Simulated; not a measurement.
**ScHg: convergence with ecutfock ratio**

Crystal: ScHg.

```xyz
2
Lattice="3.4800 0.0000 0.0000 0.0000 3.4800 0.0000 0.0000 0.0000 3.4800" Properties=species:S:1:pos:R:3 pbc="T T T"
Hg    0.0000    0.0000    0.0000
Sc    1.7400    1.7400    1.7400
```

| Item | Value |
| --- | --- |
| Program | unnamed code |
| Task | convergence study |
| Functional | HSE06 |
| Potentials or basis | built-in PAW |
| Cutoff | 420 eV |
| Density cutoff | 1680 eV |
| k mesh | 4 × 4 × 4 |
| Occupations | gaussian, width 0.05 eV |
| Spin | no spin polarisation |

These are the settings of the first run; the series varies ecutfock ratio, with any setting tied to it.

Hardware: 2 threads of Arm Neoverse V1 (shared host).

Q: The values tried are 1, 2, 3, 4, loosest first. From which on does the energy stay within 1 meV/atom of the tightest run that finished?

A: From 2 on.

```csv
ecutfock ratio,"energy less the tightest run, at zero smearing (meV/atom)",SCF cycles,CPU time (s),peak memory (GiB)
1,33.83,45,38,0.57
2,-0.05,45,43,0.63
3,0.00,45,54,0.72
4,0.00,45,56,0.72
```

The tightest run that finished is the yardstick and may itself not be fully converged.

Caveat, for the tightest run too: the k mesh is coarse (spacing up to 0.45 Å⁻¹), so the values aren't converged, least of all with exact exchange. Spin-orbit coupling is left out, which matters for the levels of Hg.
